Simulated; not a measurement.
# La (Lanthanum) (100): surface energy and levels, part 2 of 4

The task, for La (Lanthanum): compute energy, relaxation and work function or band edges of the (100) face.

The steps go on from the part before.

### 5 All atoms of the slab relaxed

Changes to input.yaml since step 4:

```diff
@@ -26,3 +26,2 @@
   forces: true
-  stress: true
   eigenvalues: true
@@ -32,2 +31,6 @@
   volumetric_format: npy
+relax:
+  adjacent_minimum: "off"
+  f_tol: 0.02
+  max_steps: 60
 efield:
```

Command:

```console
$ dft run input.yaml --threads 1 --pin off --max-ram 2560MiB --backend cpu --events-out ev --progress --plain --runs-dir out
```

What it wrote:

```text
Warning: RAYON_NUM_THREADS=1 ignored (pool sized by the plan → 1); use --threads N
[... 6 set-up lines as earlier in the session ...]
Crystal: 10 atoms, lattice volume = 626.158 Å³
Basis set: ecut = 420 eV, 12175 PW (Γ), exchange–correlation on 50×90×384 points (8 copies of the dense FFT grid, shifted against one another)
Bands: 66, of which v1, the nominal top of the filled ones, is band 55 counted from 1 (54 counted from 0)
[... 1 set-up line as earlier in the session ...]
k-points: 24 of 60
[... 7 set-up lines as earlier in the session ...]
SCF iter   1: F=—  HF=-61610.101332 eV  |F-HF|=—  |Δ(HF+E_count)|=         —  Δρ=3.58e-3  dr2=2.04e0  ethr=1.77e-3  p=0.000 e·Å  D=1.40e-13 V/Å  ΔV_dip=-0.00 eV  dr2_dipole=1.43e-6  V_vac-E_F(+/−)=2.99/2.98 eV  ⟨swp⟩=8.7  Hψ=9074  notcnv=0
efield: sawtooth ramp at fractional position 0.9500 (placed from the atoms, in the widest stretch of the axis that holds none; the zero of the levels goes with the place), width 0.1000; the density the first Hamiltonian is built on has a dipole p = 0.000 e·Å; the dipole correction subtracts the counter field D = 1.40e-13 V/Å, which shifts the + side's vacuum level by -0.00 eV against the − side's; the planar-averaged density in the ramp window peaks in size at 1.5e-4 e/Å³
preconditioner: auto → LDOS  [metal: Δε(μ)=0.007 eV  Ē_g=11.785 eV  σ=0.100 eV  W_gap=0.04  n_scr=78 (ndim 8)  ℏωp=14.1 eV  f_vac=0.379  D(μ)=20.34/eV (n_scr^D=164)  β→1.0]
SCF iter   2: F=—  HF=-61610.066295 eV  |F-HF|=—  |Δ(HF+E_count)|=   3.50e-2  Δρ=1.04e-3  dr2=8.23e-2  ethr=1.77e-3  p=-0.000 e·Å  D=-6.33e-5 V/Å  ΔV_dip=0.00 eV  dr2_dipole=3.64e-6  V_vac-E_F(+/−)=3.13/3.13 eV  ⟨swp⟩=2.2  Hψ=1976  notcnv=0  defer=38
SCF iter   3: F=—  HF=-61610.067882 eV  |F-HF|=—  |Δ(HF+E_count)|=   1.59e-3  Δρ=4.76e-4  dr2=2.82e-3  ethr=7.48e-5  p=0.000 e·Å  D=1.04e-6 V/Å  ΔV_dip=-0.00 eV  dr2_dipole=3.61e-7  V_vac-E_F(+/−)=3.13/3.13 eV  ⟨swp⟩=2.2  Hψ=1888  notcnv=0  defer=39
SCF iter   4: F=—  HF=-61610.067670 eV  |F-HF|=—  |Δ(HF+E_count)|=   2.11e-4  Δρ=1.48e-4  dr2=7.47e-4  ethr=2.56e-6  p=-0.000 e·Å  D=-1.30e-5 V/Å  ΔV_dip=0.00 eV  dr2_dipole=2.62e-7  V_vac-E_F(+/−)=3.12/3.12 eV  ⟨swp⟩=2.8  Hψ=2836  notcnv=0  defer=39
SCF iter   5: F=—  HF=-61610.067652 eV  |F-HF|=—  |Δ(HF+E_count)|=   1.84e-5  Δρ=4.93e-5  dr2=3.50e-5  ethr=6.79e-7  p=0.000 e·Å  D=9.54e-7 V/Å  ΔV_dip=-0.00 eV  dr2_dipole=2.77e-8  V_vac-E_F(+/−)=3.11/3.11 eV  ⟨swp⟩=2.2  Hψ=2651  notcnv=0  defer=39
SCF iter   6: F=—  HF=-61610.067652 eV  |F-HF|=—  |Δ(HF+E_count)|=   6.04e-7  Δρ=1.67e-5  dr2=1.24e-5  ethr=9.09e-9  p=-0.000 e·Å  D=-6.76e-8 V/Å  ΔV_dip=0.00 eV  dr2_dipole=1.84e-8  V_vac-E_F(+/−)=3.11/3.11 eV  ⟨swp⟩=34.6  Hψ=21808  notcnv=0
SCF iter   7: F=-61610.067651 eV  HF=-61610.067652 eV  |F-HF|=1.64e-6  |Δ(HF+E_count)|=   4.69e-8  Δρ=6.79e-6  dr2=1.93e-6  ethr=9.09e-9  p=0.000 e·Å  D=1.39e-6 V/Å  ΔV_dip=-0.00 eV  dr2_dipole=7.70e-10  V_vac-E_F(+/−)=3.11/3.11 eV  ⟨swp⟩=18.1  Hψ=16796  notcnv=0
WARN: efield: at this solve's end the planar-averaged density reaches 2.11e-5 e/Å³ inside the ramp window [0.9151, 0.0849] (bound 1e-5 e/Å³); the window's nearer edge stands 5.07 Å from this solve's nearest atom along the axis. Its work functions, free energy, forces, stress, dipole, levels and responses can be off, and this figure does not tell by how much. A short vacuum, a low `basis.ecutwfc` or `basis.ecutrho_ratio` and negative occupations (`scf.occupations.method`) can put density there. See the manual's quickstart, § The vacuum guard
SCF 1 converged in 7 iterations: F = -61610.067651 eV  dr2 = 1.93e-6
relax step   1: F+E_penalty+E_count = -61610.06765081 eV  Δ(F+E_penalty+E_count) = +0.000e0 eV  max|allowed force component| = 1.692e-1 eV/Å  Δτ_max = 0.0000 Å  (7 SCF iters, dr2 threshold 1.00e-5 eV, accepted)
Initial density: handed on by an earlier stage of this run
Initial wavefunctions: those handed on with the density
iter 1 solved again at ethr=4.15e-4 eV; its pass at ethr=3.10e-3 eV (dr2=4.57e-1 eV) is discarded
SCF iter   1: F=—  HF=-61610.130898 eV  |F-HF|=—  |Δ(HF+E_count)|=         —  Δρ=2.69e-3  dr2=4.77e-1  ethr=4.15e-4  p=0.000 e·Å  D=1.39e-6 V/Å  ΔV_dip=-0.00 eV  dr2_dipole=6.56e-8  V_vac-E_F(+/−)=3.12/3.13 eV  ⟨swp⟩=1.0  Hψ=4472  notcnv=0  defer=41
efield: sawtooth ramp at fractional position 0.9500 (handed on by an earlier solve), width 0.1000; the density the first Hamiltonian is built on has a dipole p = 0.000 e·Å; the dipole correction subtracts the counter field D = 1.39e-6 V/Å, which shifts the + side's vacuum level by -0.00 eV against the − side's; the planar-averaged density in the ramp window peaks in size at 1.4e-5 e/Å³
preconditioner: auto → LDOS  [metal: Δε(μ)=0.005 eV  Ē_g=11.787 eV  σ=0.100 eV  W_gap=0.03  n_scr=78 (ndim 8)  ℏωp=14.1 eV  f_vac=0.389  D(μ)=21.47/eV (n_scr^D=176)  β→1.0]
SCF iter   2: F=—  HF=-61610.095832 eV  |F-HF|=—  |Δ(HF+E_count)|=   3.51e-2  Δρ=1.39e-3  dr2=4.75e-2  ethr=4.15e-4  p=-0.000 e·Å  D=-2.20e-5 V/Å  ΔV_dip=0.00 eV  dr2_dipole=2.61e-5  V_vac-E_F(+/−)=3.04/3.04 eV  ⟨swp⟩=2.9  Hψ=2181  notcnv=0  defer=41
SCF iter   3: F=—  HF=-61610.092280 eV  |F-HF|=—  |Δ(HF+E_count)|=   3.55e-3  Δρ=6.28e-4  dr2=1.17e-2  ethr=4.32e-5  p=0.000 e·Å  D=5.48e-6 V/Å  ΔV_dip=-0.00 eV  dr2_dipole=1.39e-6  V_vac-E_F(+/−)=3.09/3.09 eV  ⟨swp⟩=2.2  Hψ=2781  notcnv=0  defer=41
SCF iter   4: F=—  HF=-61610.091023 eV  |F-HF|=—  |Δ(HF+E_count)|=   1.26e-3  Δρ=1.71e-4  dr2=8.93e-4  ethr=1.06e-5  p=0.000 e·Å  D=7.95e-6 V/Å  ΔV_dip=-0.00 eV  dr2_dipole=9.30e-7  V_vac-E_F(+/−)=3.09/3.09 eV  ⟨swp⟩=2.2  Hψ=2059  notcnv=0  defer=41
SCF iter   5: F=—  HF=-61610.090819 eV  |F-HF|=—  |Δ(HF+E_count)|=   2.04e-4  Δρ=6.69e-5  dr2=1.34e-4  ethr=8.12e-7  p=0.000 e·Å  D=7.24e-6 V/Å  ΔV_dip=-0.00 eV  dr2_dipole=1.11e-7  V_vac-E_F(+/−)=3.10/3.10 eV  ⟨swp⟩=2.2  Hψ=2143  notcnv=0  defer=41
SCF iter   6: F=—  HF=-61610.090817 eV  |F-HF|=—  |Δ(HF+E_count)|=   2.28e-6  Δρ=1.99e-5  dr2=8.53e-6  ethr=1.22e-7  p=0.000 e·Å  D=3.61e-6 V/Å  ΔV_dip=-0.00 eV  dr2_dipole=2.09e-8  V_vac-E_F(+/−)=3.10/3.10 eV  ⟨swp⟩=2.1  Hψ=2719  notcnv=0  defer=41
SCF iter   7: F=-61610.090816 eV  HF=-61610.090817 eV  |F-HF|=1.30e-6  |Δ(HF+E_count)|=   6.10e-9  Δρ=8.41e-6  dr2=1.72e-6  ethr=1.63e-9  p=0.000 e·Å  D=1.41e-6 V/Å  ΔV_dip=-0.00 eV  dr2_dipole=1.13e-9  V_vac-E_F(+/−)=3.11/3.11 eV  ⟨swp⟩=29.7  Hψ=19597  notcnv=0
WARN: efield: at this solve's end the planar-averaged density reaches 1.84e-5 e/Å³ inside the ramp window [0.9151, 0.0849] (bound 1e-5 e/Å³); the window's nearer edge stands 5.14 Å from this solve's nearest atom along the axis. Its work functions, free energy, forces, stress, dipole, levels and responses can be off, and this figure does not tell by how much. A short vacuum, a low `basis.ecutwfc` or `basis.ecutrho_ratio` and negative occupations (`scf.occupations.method`) can put density there. See the manual's quickstart, § The vacuum guard
SCF 2 converged in 7 iterations: F = -61610.090816 eV  dr2 = 1.72e-6
relax step   2: F+E_penalty+E_count = -61610.09081556 eV  Δ(F+E_penalty+E_count) = -2.316e-2 eV  max|allowed force component| = 4.185e-2 eV/Å  Δτ_max = 0.0715 Å  (7 SCF iters, dr2 threshold 1.79e-6 eV, accepted)
SCF iter   1: F=—  HF=-61610.102008 eV  |F-HF|=—  |Δ(HF+E_count)|=         —  Δρ=1.38e-3  dr2=2.34e-1  ethr=1.26e-3  p=0.000 e·Å  D=1.41e-6 V/Å  ΔV_dip=-0.00 eV  dr2_dipole=7.83e-10  V_vac-E_F(+/−)=3.12/3.12 eV  ⟨swp⟩=3.2  Hψ=2420  notcnv=0  defer=40
efield: sawtooth ramp at fractional position 0.9500 (handed on by an earlier solve), width 0.1000; the density the first Hamiltonian is built on has a dipole p = 0.000 e·Å; the dipole correction subtracts the counter field D = 1.41e-6 V/Å, which shifts the + side's vacuum level by -0.00 eV against the − side's; the planar-averaged density in the ramp window peaks in size at 1.5e-5 e/Å³
preconditioner: auto → LDOS  [metal: Δε(μ)=0.006 eV  Ē_g=11.781 eV  σ=0.100 eV  W_gap=0.03  n_scr=78 (ndim 8)  ℏωp=14.1 eV  f_vac=0.391  D(μ)=21.12/eV (n_scr^D=172)  β→1.0]
SCF iter   2: F=—  HF=-61610.093596 eV  |F-HF|=—  |Δ(HF+E_count)|=   8.41e-3  Δρ=6.00e-4  dr2=1.17e-2  ethr=2.13e-4  p=-0.000 e·Å  D=-6.62e-6 V/Å  ΔV_dip=0.00 eV  dr2_dipole=2.05e-6  V_vac-E_F(+/−)=3.08/3.08 eV  ⟨swp⟩=1.1  Hψ=1827  notcnv=0  defer=40
SCF iter   3: F=—  HF=-61610.093716 eV  |F-HF|=—  |Δ(HF+E_count)|=   1.20e-4  Δρ=4.00e-4  dr2=2.99e-3  ethr=1.07e-5  p=0.000 e·Å  D=1.17e-6 V/Å  ΔV_dip=-0.00 eV  dr2_dipole=1.25e-6  V_vac-E_F(+/−)=3.10/3.10 eV  ⟨swp⟩=2.0  Hψ=2662  notcnv=0  defer=40
SCF iter   4: F=—  HF=-61610.093282 eV  |F-HF|=—  |Δ(HF+E_count)|=   4.34e-4  Δρ=8.81e-5  dr2=2.77e-4  ethr=2.72e-6  p=-0.000 e·Å  D=-3.86e-7 V/Å  ΔV_dip=0.00 eV  dr2_dipole=1.12e-7  V_vac-E_F(+/−)=3.09/3.09 eV  ⟨swp⟩=2.2  Hψ=2638  notcnv=0  defer=40
SCF iter   5: F=—  HF=-61610.093265 eV  |F-HF|=—  |Δ(HF+E_count)|=   1.72e-5  Δρ=3.40e-5  dr2=4.88e-5  ethr=2.51e-7  p=0.000 e·Å  D=2.18e-6 V/Å  ΔV_dip=-0.00 eV  dr2_dipole=1.91e-8  V_vac-E_F(+/−)=3.10/3.10 eV  ⟨swp⟩=2.2  Hψ=2179  notcnv=0  defer=40
SCF iter   6: F=—  HF=-61610.093140 eV  |F-HF|=—  |Δ(HF+E_count)|=   1.25e-4  Δρ=1.00e-5  dr2=2.47e-6  ethr=4.44e-8  p=0.000 e·Å  D=1.02e-6 V/Å  ΔV_dip=-0.00 eV  dr2_dipole=1.62e-9  V_vac-E_F(+/−)=3.10/3.10 eV  ⟨swp⟩=2.6  Hψ=2488  notcnv=0  defer=40
SCF iter   7: F=—  HF=-61610.093140 eV  |F-HF|=—  |Δ(HF+E_count)|=   2.55e-8  Δρ=3.35e-6  dr2=2.13e-7  ethr=2.24e-9  p=0.000 e·Å  D=6.83e-7 V/Å  ΔV_dip=-0.00 eV  dr2_dipole=3.97e-12  V_vac-E_F(+/−)=3.11/3.11 eV  ⟨swp⟩=2.5  Hψ=2748  notcnv=0  defer=40
SCF iter   8: F=-61610.093140 eV  HF=-61610.093140 eV  |F-HF|=9.45e-9  |Δ(HF+E_count)|=   3.03e-8  Δρ=1.28e-6  dr2=2.47e-8  ethr=9.09e-11  p=0.000 e·Å  D=1.88e-7 V/Å  ΔV_dip=-0.00 eV  dr2_dipole=5.12e-11  V_vac-E_F(+/−)=3.11/3.11 eV  ⟨swp⟩=25.5  Hψ=14864  notcnv=0
WARN: efield: at this solve's end the planar-averaged density reaches 1.72e-5 e/Å³ inside the ramp window [0.9151, 0.0849] (bound 1e-5 e/Å³); the window's nearer edge stands 5.17 Å from this solve's nearest atom along the axis. Its work functions, free energy, forces, stress, dipole, levels and responses can be off, and this figure does not tell by how much. A short vacuum, a low `basis.ecutwfc` or `basis.ecutrho_ratio` and negative occupations (`scf.occupations.method`) can put density there. See the manual's quickstart, § The vacuum guard
SCF 3 converged in 8 iterations: F = -61610.093140 eV  dr2 = 2.47e-8
relax step   3: F+E_penalty+E_count = -61610.09314000 eV  Δ(F+E_penalty+E_count) = -2.324e-3 eV  max|allowed force component| = 6.912e-3 eV/Å  Δτ_max = 0.0325 Å  (8 SCF iters, accepted)
WARN: The output density's exchange-correlation potential varies sharply where the density is thin. Do not read a vacuum level from v_tot or v_xc, or from such a field of the output density. On a cell that repeats whose density bears no net charge and no dipole along the vacuum's axis use v_es (v_loc + v_h of the components); under efield.dipole_correction with no amplitude use v_es + v_field, which holds any external_charges[].barrier, or the levels of the report's work_function block, which leave it out; under a non-zero efield.amplitude the vacuum is tilted and has no level; on a cell that repeats and bears such a dipole with no correction it is tilted too, and efield.dipole_correction with no amplitude gives each side of its ramp a level where efield: is served; in a cell that repeats whose density bears a net charge (total_charge, or a fill off its count) it is curved and has none; of a slab under crystal.periodic whose density bears no net charge use v_es, which has a level on each side, short of where the two are joined; of another it falls or rises all the way out and has none; of a slab beside external_charges read slab_vacuum_level instead, which it has where they leave it neutral. The grid or the basis barely resolves most such structure, and the values can differ between equally converged runs; as a rule a tighter scf.convergence.dr2_threshold does not remove it. Where the density itself ripples (under the LDA too) a higher basis.ecutwfc lessens it. The files hold the spikes' plane waves up to the density's cutoff. Files: v_tot_of_output_density and the like, and their columns of v_z.tsv (output.write_potential); v_xc_of_output_density and the like, and their columns of v_comp_z.tsv (output.write_potential_components). Measured: with its Gaussian average of σ = 0.25 Å subtracted twice, the exchange-correlation potential is over 0.1 eV at 6447 of the grid points where the equally averaged density (valence and model cores) is under 1e-3 e/Å³, and 0.887 eV at the most among them, at an averaged density of 3.5e-7 e/Å³. The input density's (outcome.potential() and, of a run that writes arrays, v_tot and v_xc) is over 0.1 eV, so measured, at 1273 points of its own thin density, 0.559 eV at the most. See output.write_potential in the manual, Limitations
SCF converged after 8 iterations
Free energy (F): -61610.093140 eV
Harris-Foulkes:  -61610.093140 eV  (|F-HF|=9.45e-9)
Internal energy: -61609.989010 eV  (E = F + TS)
E sigma→0 (E₀):  -61610.041075 eV
Entropy (-TS):   -0.104130 eV (-10.413 meV/atom)
Fermi energy:    5.214129 eV
Dipole field:    D = 0.000006 V/Å  (p = 0.000019 e·Å, saw-weighted, corrected)
Work function:   Φ+ = 3.1057 eV   Φ− = 3.1060 eV
Levels:          The Fermi level and band energies are counted from a zero that moves with the ramp; work functions are not
Vacuum region:   at the solve's end the planar-averaged density reaches 1.72e-5 e/Å³ inside the ramp window [0.9151, 0.0849] (bound 1e-5 e/Å³)
--- Per-component energies (eV) ---
  E_band       = -1085.392002
  E_kinetic    = 1937.445669
  E_local      = -53843.851797  (includes V_loc(G=0)·N_el)
  E_nonlocal   = 964.197006
  E_hartree    = 25986.457076
  E_xc         = -1383.656658
  E_vxc        = -1472.885504  (∫ρ·V_xc dr)
  E_paw        = -53282.612696  (= ΣΔE_a)
  E_vpaw       = -643.230861  (= ΣTr[D̂ρ^β])
  E_aug_tail   = -0.000002  (compensation charges beyond the density's cutoff)
  E_efield     = 0.000000  (sawtooth field / dipole correction)
  E_vefield    = 0.000000  (∫n·V_field dr)
  E_ewald      = 18010.337296
  E_core_change = 1.695095  (= ΣΔE_core)
  E_smearing   = -0.104130  (= −TS)
  E_closure    = 0.000000  (closes the sum)
  Σ components = -61610.093140   (vs F -61610.093140, Δ=0.00e0)
--- Forces (eV/Å), atoms counted from 1 ---
  atom   1  La     0.00000000     0.00000000    -0.00691217
  atom   2  La     0.00000000     0.00000000     0.00213054
  atom   3  La     0.00000000     0.00000000     0.00543125
  atom   4  La     0.00000000     0.00000000    -0.00097114
  atom   5  La     0.00000000     0.00000000     0.00677569
  atom   6  La     0.00000000     0.00000000    -0.00671367
  atom   7  La     0.00000000     0.00000000     0.00093171
  atom   8  La     0.00000000     0.00000000    -0.00544683
  atom   9  La     0.00000000     0.00000000    -0.00212478
  atom  10  La     0.00000000     0.00000000     0.00689542
  max |Σ_I F_I| component: 3.98e-6 eV/Å
--- Band table (eV; the first three rows and the last of 24) ---
  k-point 0: bands = ["-27.8452", "-27.8451", "-27.4894", "-27.4509", "-27.4099", "-27.2970", "-27.2444", "-27.2343", "-27.1504", "-27.1347", "-12.0538", "-12.0284", "-11.9121", "-11.8414", "-11.8364", "-11.6690", "-11.5834", "-11.5720", "-11.3709", "-11.2649", "-11.2246", "-11.0636", "-11.0610", "-10.8315", "-10.8190", "-10.7812", "-10.7354", "-10.7170", "-10.6969", "-10.6367", "-10.5564", "-10.5529", "-10.4946", "-10.4910", "-10.4474", "-10.3784", "-10.3452", "-10.3270", "-10.2949", "-10.2748", "2.2528", "2.7364", "3.3089", "3.4768", "3.5854", "3.6741", "3.7344", "3.9824", "3.9989", "4.0372", "4.1052", "4.5506", "5.2697", "5.4556", "5.4725", "5.6886", "5.8005", "6.0766", "6.1150", "6.1830", "6.2085", "6.3207", "6.3438", "6.3473", "6.5017", "6.5295"]
  k-point 1: bands = ["-27.8406", "-27.8406", "-27.4791", "-27.4503", "-27.4076", "-27.2916", "-27.2496", "-27.2394", "-27.1623", "-27.1435", "-12.0076", "-11.9889", "-11.9119", "-11.8332", "-11.7915", "-11.6921", "-11.6675", "-11.5281", "-11.2669", "-11.2372", "-11.1984", "-11.0487", "-11.0465", "-10.8571", "-10.8328", "-10.7999", "-10.7503", "-10.7058", "-10.6975", "-10.6447", "-10.5513", "-10.5461", "-10.5088", "-10.4845", "-10.4711", "-10.4461", "-10.3965", "-10.3554", "-10.3467", "-10.2914", "2.4770", "2.9339", "3.4016", "3.4642", "3.5354", "3.5869", "3.6596", "3.7882", "4.0721", "4.1594", "4.6860", "4.8158", "5.0838", "5.3621", "5.4658", "5.5202", "5.6657", "5.7386", "5.8672", "5.8772", "6.1540", "6.1825", "6.3100", "6.3196", "6.3934", "6.3958"]
  k-point 2: bands = ["-27.8312", "-27.8312", "-27.4604", "-27.4504", "-27.3910", "-27.2932", "-27.2701", "-27.2248", "-27.1925", "-27.1663", "-12.0075", "-11.9708", "-11.8301", "-11.7857", "-11.7031", "-11.6722", "-11.5811", "-11.5417", "-11.3284", "-11.0420", "-11.0374", "-11.0146", "-11.0135", "-10.9877", "-10.8830", "-10.8264", "-10.7613", "-10.7560", "-10.7118", "-10.6572", "-10.6112", "-10.5741", "-10.5533", "-10.5449", "-10.5166", "-10.4980", "-10.4501", "-10.3987", "-10.3948", "-10.3359", "3.0417", "3.2973", "3.4361", "3.5118", "3.6607", "3.6737", "3.7601", "3.9164", "4.2158", "4.2657", "4.7612", "4.8670", "4.9271", "4.9376", "5.0193", "5.2656", "5.4011", "5.5807", "5.8550", "5.8945", "5.9034", "5.9717", "6.0628", "6.2947", "6.3324", "6.3662"]
  k-point 23: bands = ["-27.7306", "-27.7306", "-27.3398", "-27.3398", "-27.2192", "-27.2192", "-27.1751", "-27.1751", "-27.1296", "-27.1296", "-12.1475", "-12.1475", "-11.9848", "-11.9848", "-11.9245", "-11.9245", "-11.8379", "-11.8379", "-11.8256", "-11.8256", "-11.4110", "-11.4110", "-11.1744", "-11.1744", "-11.0284", "-11.0284", "-10.9906", "-10.9906", "-10.8370", "-10.8370", "-10.8084", "-10.8084", "-10.6809", "-10.6809", "-10.6651", "-10.6651", "-10.6224", "-10.6224", "-10.5990", "-10.5990", "3.5476", "3.5476", "3.5686", "3.5686", "3.9244", "3.9244", "3.9307", "3.9307", "4.1392", "4.1393", "4.7248", "4.7249", "4.7957", "4.7957", "5.0029", "5.0029", "5.2094", "5.2094", "5.2953", "5.2954", "6.0476", "6.0476", "6.3445", "6.3445", "6.4131", "6.4131"]
--- Relaxed structure (3 steps of the walk, 3 accepted, 0 SCFs on fresh bases) ---
  F+E_penalty+E_count = -61610.09314000 eV   max|allowed force component| = 6.912e-3 eV/Å
  atoms:
    - { symbol: La, position: [0.0, 0.75, 0.2653335558966599] }
    - { symbol: La, position: [0.5000000000000001, 0.25, 0.301293008937753] }
    - { symbol: La, position: [0.5000000000000001, 0.75, 0.3716274837960134] }
    - { symbol: La, position: [0.0, 0.25, 0.4079354588047779] }
    - { symbol: La, position: [0.0, 0.75, 0.4826540254149042] }
    - { symbol: La, position: [0.5000000000000001, 0.25, 0.5173449458231187] }
    - { symbol: La, position: [0.5000000000000001, 0.75, 0.5920648705341185] }
    - { symbol: La, position: [0.0, 0.25, 0.6283728399963039] }
    - { symbol: La, position: [0.0, 0.75, 0.6987067684523345] }
    - { symbol: La, position: [0.5000000000000001, 0.25, 0.7346670423440166] }
```

It took 8.2 min on 1 thread of Intel Xeon Platinum 8488C (Sapphire Rapids), shared host; peak memory 1.1 GiB.

Step by step:

```csv
step,energy from step 1 (eV/cell),largest force component (eV/Å)
1,0.0000,0.1692
2,-0.0232,0.0418
3,-0.0255,0.0069
```

Step 1 is the start.

Read from this run: work function 3.11 eV.

Plane-averaged electrostatic potential energy of an electron across the slab, counted from the Fermi level:

(z (Å), V (eV)): (1.79, 3.11), (2.39, 3.11), (2.69, 3.10), (3.28, 3.10), (3.88, 3.09), (4.48, 3.05), (4.78, 3.01), (5.37, 2.80), (5.97, 2.14), (6.27, 1.39), (6.87, -2.75), (7.46, -7.49), (8.06, -11.12), (8.36, -10.06), (8.96, -6.34), (9.55, -2.37), (9.85, -2.95), (10.45, -6.85), (11.05, -10.63), (11.64, -8.15), (11.94, -6.64), (12.54, -2.30), (13.13, -3.51), (13.43, -5.95), (14.03, -9.74), (14.63, -9.74), (15.22, -5.95), (15.52, -3.51), (16.12, -2.30), (16.72, -6.64), (17.02, -8.15), (17.61, -10.63), (18.21, -6.85), (18.81, -2.95), (19.11, -2.37), (19.70, -6.34), (20.30, -10.06), (20.60, -11.12), (21.19, -7.49), (21.79, -2.75), (22.39, 1.39), (22.69, 2.14), (23.28, 2.80), (23.88, 3.01), (24.18, 3.05), (24.78, 3.09), (25.37, 3.10), (25.97, 3.10), (26.27, 3.11), (26.87, 3.11)

Density in a lattice plane of the grid's cell (edges 3.64 and 28.66 Å, at 0.250 of the third edge), which holds La.

Ten even steps from '0' (0.00 e/Å³) to '9' (1.67 e/Å³):
```
000000
000000
000000
000000
018981
002420
961016
741014
003530
018981
210001
892029
000100
029892
000000
000000
000000
000000
000000
000000
```
Columns run along the first of these edges and rows up along the second, over one cell in 6 and 20 even steps from the bottom left corner. Atoms in the plane (fractional): La at (0.50, 0.30), La at (0.00, 0.41), La at (0.50, 0.52), La at (0.00, 0.63), La at (0.50, 0.73).

ELF in the same plane.

Ten even steps from '0' (0.00) to '9' (0.83):
```
000000
000000
000000
310001
149594
525852
893239
982328
217971
249794
531213
195159
211311
158085
521212
321112
000000
000000
000000
000000
```
Columns run along the first of these edges and rows up along the second, over one cell in 6 and 20 even steps from the bottom left corner. Atoms in the plane (fractional): La at (0.50, 0.30), La at (0.00, 0.41), La at (0.50, 0.52), La at (0.00, 0.63), La at (0.50, 0.73).

Both are smooth fields of the valence electrons: close to the nuclei they are not physical.

The highest ELF values outside the cores: 0.71 between the atoms, 2.5 Å from La; 0.55 outside the outer layer, 2.6 Å from La.

[end of part 2 of 4]
